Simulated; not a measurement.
# ClF2HSeZr: a spread of methods and bases

Aim: run ClF2HSeZr under a spread of inputs, and see what each costs and gives.

Method: the settings change from run to run; program: unnamed code, Gaussian basis.

**1. The molecule**

The geometry comes from an earlier relaxation with PBE0-D4 in a triple-zeta def2 set; it is a stationary point. Zr takes a core potential in def2 sets; no spin-orbit term is included.

SMILES `[F][Zr]([F])([Cl])[SeH]`, 6 atoms, charge 0, spin multiplicity 1.

Atoms are counted from 1 here; the program's logs count them from 0.

Bond lengths: F1–Zr2 1.885 Å, Zr2–F3 1.882 Å, Zr2–Cl4 2.336 Å, Zr2–Se5 2.566 Å, Se5–H6 1.475 Å. Angles: F1–Zr2–F3 112.5°, F1–Zr2–Cl4 108.6°, F1–Zr2–Se5 108.5°, F3–Zr2–Cl4 110.1°, F3–Zr2–Se5 106.9°, Cl4–Zr2–Se5 110.3°, Zr2–Se5–H6 87.2°.

**2. wB97X/def2-SVPD**

Contents of in.yaml:

```yaml
crystal:
  periodic: [false, false, false]
  atoms:
    - {symbol: F, position_ang: [-0.503273, -1.059128, 1.600897]}
    - {symbol: Zr, position_ang: [0.318755, -0.503384, -0.001914]}
    - {symbol: F, position_ang: [2.160706, -0.888811, -0.038889]}
    - {symbol: Cl, position_ang: [-0.756053, -1.550335, -1.791947]}
    - {symbol: Se, position_ang: [0.086081, 2.045307, -0.193471]}
    - {symbol: H, position_ang: [-1.264117, 1.892351, 0.379124]}
basis:
  gaussian: {orbitals: def2-SVPD}
hamiltonian: {xc: {name: wB97X}}
output: {forces: true}
```

Started as:

```
$ dft run in.yaml --threads 4 --pin off --events-out ev --progress --plain --max-ram 10444MiB
```

The program printed:

```text
Functional definition: wB97X
  name "wB97X"
  cite "Chai & Head-Gordon, J. Chem. Phys. 128, 084106 (2008) doi:10.1063/1.2834918"
  cite "Becke, J. Chem. Phys. 107, 8554 (1997) doi:10.1063/1.475007"
  parameter omega = 0.3/bohr
  parameter cx = 0.157706
  parameter cx1 = 0.726479
  parameter cx2 = 1.04760
  parameter cx3 = -5.70635
  parameter cx4 = 13.2794
  parameter css1 = -4.33879
  parameter css2 = 18.2308
  parameter css3 = -31.7430
  parameter css4 = 17.2901
  parameter cos1 = 2.37031
  parameter cos2 = -11.3995
  parameter cos3 = 6.58405
  parameter cos4 = -3.78132
  # The coefficients of nought are those of the uniform gas.
  exchange = spin_sum(e_x_unif_sr(omega)*poly(b97_u_x, 1 - cx, cx1, cx2, cx3, cx4)) + cx*exact_x_sr(omega)
      + exact_x_lr(omega)
  correlation = spin_sum(e_c_pw_same_spin*poly(b97_u_same, 1, css1, css2, css3, css4))
      + integral(e_c_pw_opposite_spin*poly(b97_u_opposite, 1, cos1, cos2, cos3, cos4))
1476 factors; integrals over basis functions are off by at most 9.9e-4 eV
439 factors; integrals over basis functions are off by at most 2.1e-5 eV
mean field evaluation 1: about -84588.6145 eV, gradient 5.6e1 eV
mean field evaluation 2: about -84579.6530 eV, gradient 9.8e1 eV
mean field evaluation 4: about -84594.8172 eV, gradient 1.6e0 eV
mean field evaluation 8: about -84594.8563 eV, gradient 2.5e-1 eV
mean field evaluation 16: about -84594.8565 eV, gradient 3.2e-4 eV
mean field -84594.85647113 eV, -3108.8036348608 hartree, gradient 3.3e-5 eV, S^2 0.000000; 0 other end points of the search recorded, 0 dependent functions left out
the calculation of the forces begins
reference -84594.85641266 eV, -3108.8036327120 hartree; 41, 41 occupied and 115, 115 virtual orbitals, 1476 factors
Total energy: -84594.85641266 eV, -3108.8036327120 hartree
Atom 0 at    -0.503273    -1.059128     1.600897 Å, force    -0.196634    -0.151900     0.419695 eV/Å
Atom 1 at     0.318755    -0.503384    -0.001914 Å, force    -0.171177     0.406127    -0.255190 eV/Å
Atom 2 at     2.160706    -0.888811    -0.038889 Å, force     0.480006    -0.114519     0.004138 eV/Å
Atom 3 at    -0.756053    -1.550335    -1.791947 Å, force    -0.111613    -0.142358    -0.192085 eV/Å
Atom 4 at     0.086081     2.045307    -0.193471 Å, force    -0.029980    -0.020435     0.038402 eV/Å
Atom 5 at    -1.264117     1.892351     0.379124 Å, force     0.029397     0.023085    -0.014960 eV/Å
Dipole moment:    -0.056272     0.070854     0.089229 e Å
```

Run time: 9.5 s. Hardware: 4 threads of Arm Neoverse V1, shared host; peak memory 0.64 GiB.

Largest force 0.509 eV/Å, dipole 0.61 D.

**3. wB97X-V/def2-mTZVPP**

This run has atoms shaken by 0.03 Å, high accuracy.

Contents of in.yaml:

```yaml
crystal:
  periodic: [false, false, false]
  atoms:
    - {symbol: F, position_ang: [-0.524697, -1.020445, 1.567458]}
    - {symbol: Zr, position_ang: [0.364532, -0.498729, -0.013382]}
    - {symbol: F, position_ang: [2.259572, -0.811233, -0.017139]}
    - {symbol: Cl, position_ang: [-0.727999, -1.561164, -1.833557]}
    - {symbol: Se, position_ang: [0.072504, 2.077965, -0.170346]}
    - {symbol: H, position_ang: [-1.299570, 1.925943, 0.405436]}
basis:
  gaussian: {orbitals: def2-mTZVPP}
hamiltonian: {xc: {name: wB97X-V}}
accuracy: high
```

Launched as before.

The program printed:

```text
Functional definition: wB97X-V
  name "wB97X-V"
  cite "Mardirossian & Head-Gordon, Phys. Chem. Chem. Phys. 16, 9904 (2014) doi:10.1039/C3CP54374A"
  cite "Becke, J. Chem. Phys. 107, 8554 (1997) doi:10.1063/1.475007"
  cite "Vydrov & Van Voorhis, J. Chem. Phys. 133, 244103 (2010) doi:10.1063/1.3521275"
  parameter omega = 0.3/bohr
  parameter cx = 0.167
  parameter cx1 = 0.603
  parameter cx2 = 1.194
  parameter css0 = 0.556
  parameter css1 = -0.257
  parameter cos0 = 1.219
  parameter cos1 = -1.850
  parameter b = 6.0
  parameter c = 0.01
  exchange = spin_sum(e_x_unif_sr(omega)*poly(b97_u_x, 1 - cx, cx1, cx2)) + cx*exact_x_sr(omega) + exact_x_lr(omega)
  correlation = spin_sum(e_c_pw_same_spin*poly(b97_u_same, css0, css1))
      + integral(e_c_pw_opposite_spin*poly(b97_u_opposite, cos0, cos1)) + vv10(b, c)
2827 factors; integrals over basis functions are off by at most 2.2e-8 eV
529 factors; integrals over basis functions are off by at most 2.5e-9 eV
mean field evaluation 1: about -84596.5301 eV, gradient 5.7e1 eV
mean field evaluation 2: about -84587.1343 eV, gradient 1.0e2 eV
mean field evaluation 4: about -84602.6046 eV, gradient 1.9e0 eV
mean field evaluation 8: about -84602.6776 eV, gradient 3.3e-1 eV
mean field evaluation 16: about -84602.6779 eV, gradient 5.2e-4 eV
mean field -84602.67794563 eV, -3109.0910687471 hartree, gradient 8.4e-8 eV, S^2 0.000000; 0 other end points of the search recorded, 0 dependent functions left out
reference -84602.67794530 eV, -3109.0910687351 hartree; 41, 41 occupied and 108, 108 virtual orbitals, 2827 factors
Total energy: -84602.67794530 eV, -3109.0910687351 hartree
```

It took 47 s on 4 threads of Arm Neoverse V1, shared host; peak memory 1.2 GiB.

**4. PBE0-DH/ANO-RCC-VTZP**

Set apart from the defaults: unrestricted orbitals.

Contents of in.yaml:

```yaml
crystal:
  periodic: [false, false, false]
  atoms:
    - {symbol: F, position_ang: [-0.503273, -1.059128, 1.600897]}
    - {symbol: Zr, position_ang: [0.318755, -0.503384, -0.001914]}
    - {symbol: F, position_ang: [2.160706, -0.888811, -0.038889]}
    - {symbol: Cl, position_ang: [-0.756053, -1.550335, -1.791947]}
    - {symbol: Se, position_ang: [0.086081, 2.045307, -0.193471]}
    - {symbol: H, position_ang: [-1.264117, 1.892351, 0.379124]}
basis:
  gaussian: {orbitals: ANO-RCC-VTZP}
magnetization: {spin_polarized: true, initial_magnetization: 0}
hamiltonian: {xc: {name: PBE0-DH}}
output: {forces: true}
```

Same command.

The program printed:

```text
Functional definition: PBE0-DH
  name "PBE0-DH"
  cite "Brémond & Adamo, J. Chem. Phys. 135, 024106 (2011) doi:10.1063/1.3604569"
  cite "Perdew, Burke & Ernzerhof, Phys. Rev. Lett. 77, 3865 (1996) doi:10.1103/PhysRevLett.77.3865"
  parameter a = 1/2
  parameter c = 1/8
  exchange = (1 - a)*pbe_x + a*exact_x
  correlation = (1 - c)*pbe_c + c*(mp2_os + mp2_ss)
1509 factors; integrals over basis functions are off by at most 1.2e-3 eV
mean field evaluation 1: about -182021.5138 eV, gradient 3.7e1 eV
mean field evaluation 2: about -182021.5866 eV, gradient 3.7e1 eV
mean field evaluation 4: about -182026.1780 eV, gradient 3.7e0 eV
mean field evaluation 8: about -182026.2450 eV, gradient 1.3e-1 eV
mean field evaluation 16: about -182026.2451 eV, gradient 1.4e-4 eV
mean field -182026.24505146 eV, -6689.3411238209 hartree, gradient 3.5e-6 eV, S^2 0.000000; 0 other end points of the search recorded, 0 dependent functions left out
30 core orbitals not correlated: weight in the atoms' cores, before any rotation towards them, 1.000 or more for the frozen orbitals, at most 0.000 for the correlated occupied ones
reference -182026.24508654 eV, -6689.3411251100 hartree; 25, 25 occupied and 164, 164 virtual orbitals, 1509 factors
second order -43.44237174 eV of doubles, -0.00000000 eV of singles
the calculation of the forces begins
Total energy: -182031.67538301 eV, -6689.5406848243 hartree
Relativity: scalar
Atom 0 at    -0.503273    -1.059128     1.600897 Å, force     0.160340     0.098674    -0.298665 eV/Å
Atom 1 at     0.318755    -0.503384    -0.001914 Å, force     0.094517    -0.067726     0.194457 eV/Å
Atom 2 at     2.160706    -0.888811    -0.038889 Å, force    -0.342676     0.071381     0.009199 eV/Å
Atom 3 at    -0.756053    -1.550335    -1.791947 Å, force     0.055851     0.043341     0.086293 eV/Å
Atom 4 at     0.086081     2.045307    -0.193471 Å, force    -0.166153    -0.147161     0.089689 eV/Å
Atom 5 at    -1.264117     1.892351     0.379124 Å, force     0.198120     0.001490    -0.080973 eV/Å
Dipole moment:    -0.063471     0.096413     0.058412 e Å
```

Wall time 70 s (4 threads of Arm Neoverse V1, shared host); peak memory 1.4 GiB.

Largest force 0.353 eV/Å, dipole 0.62 D, ⟨S²⟩ 0.000.

**5. MP2/STO-3G**

Set apart from the defaults: relativity set to scalar.

Changes to in.yaml since step 4:

```diff
@@ -10,5 +10,4 @@
 basis:
-  gaussian: {orbitals: ANO-RCC-VTZP}
-magnetization: {spin_polarized: true, initial_magnetization: 0}
-hamiltonian: {xc: {name: PBE0-DH}}
-output: {forces: true}
+  gaussian: {orbitals: STO-3G}
+hamiltonian: {xc: {name: HF}, pseudopotentials: {relativity: scalar}}
+correlation: {method: mp2}
```

Same command.

The program printed:

```text
Functional definition: HF
  name "HF"
  cite "Fock, Z. Phys. 61, 126 (1930) doi:10.1007/BF01340294"
  parent pbe
  exchange = exact_x
  correlation = 0
769 factors; integrals over basis functions are off by at most 5.0e-5 eV
mean field evaluation 1: about -179418.1256 eV, gradient 3.5e1 eV
mean field evaluation 2: about -179418.1450 eV, gradient 3.5e1 eV
mean field evaluation 4: about -179423.2061 eV, gradient 1.4e0 eV
mean field evaluation 8: about -179423.2153 eV, gradient 4.4e-5 eV
mean field -179423.21525332 eV, -6593.6815431362 hartree, gradient 3.7e-6 eV, S^2 0.000000; 0 other end points of the search recorded, 0 dependent functions left out
30 core orbitals not correlated: weight in the atoms' cores, before any rotation towards them, 1.000 or more for the frozen orbitals, at most 0.000 for the correlated occupied ones
reference -179423.21525332 eV, -6593.6815431362 hartree; 25, 25 occupied and 10, 10 virtual orbitals, 769 factors
second order -5.19914791 eV of doubles, -0.00000000 eV of singles
Total energy: -179428.41440123 eV, -6593.8726082978 hartree
Relativity: scalar
```

Wall time 0.65 s (4 threads of Arm Neoverse V1, shared host).

**6. B97/x2c-TZVPPall**

This run has high accuracy.

Changes to in.yaml since step 5:

```diff
@@ -10,4 +10,4 @@
 basis:
-  gaussian: {orbitals: STO-3G}
-hamiltonian: {xc: {name: HF}, pseudopotentials: {relativity: scalar}}
-correlation: {method: mp2}
+  gaussian: {orbitals: x2c-TZVPPall}
+hamiltonian: {xc: {name: B97}}
+accuracy: high
```

The command is unchanged.

The program printed:

```text
Functional definition: B97
  name "B97"
  cite "Becke, J. Chem. Phys. 107, 8554 (1997) doi:10.1063/1.475007"
  parameter cx = 0.1943
  parameter cx0 = 0.8094
  parameter cx1 = 0.5073
  parameter cx2 = 0.7481
  parameter css0 = 0.1737
  parameter css1 = 2.3487
  parameter css2 = -2.4868
  parameter cos0 = 0.9454
  parameter cos1 = 0.7471
  parameter cos2 = -4.5961
  exchange = spin_sum(e_x_unif_s*poly(b97_u_x, cx0, cx1, cx2)) + cx*exact_x
  correlation = spin_sum(e_c_pw_same_spin*poly(b97_u_same, css0, css1, css2))
      + integral(e_c_pw_opposite_spin*poly(b97_u_opposite, cos0, cos1, cos2))
3866 factors; integrals over basis functions are off by at most 2.2e-8 eV
mean field evaluation 1: about -182050.8693 eV, gradient 5.6e1 eV
mean field evaluation 2: about -182021.4989 eV, gradient 1.5e2 eV
mean field evaluation 4: about -182055.4785 eV, gradient 6.7e0 eV
mean field evaluation 8: about -182055.6675 eV, gradient 6.8e-1 eV
mean field evaluation 16: about -182055.6685 eV, gradient 3.8e-4 eV
mean field -182055.66852413 eV, -6690.4224164975 hartree, gradient 5.8e-8 eV, S^2 0.000000; 0 other end points of the search recorded, 0 dependent functions left out
reference -182055.66852788 eV, -6690.4224166352 hartree; 55, 55 occupied and 190, 190 virtual orbitals, 3866 factors
Total energy: -182055.66852788 eV, -6690.4224166352 hartree
Relativity: scalar
```

Run time: 54 s. Hardware: 4 threads of Arm Neoverse V1, shared host; peak memory 2.1 GiB.

(Continued in part 2 of 2.)
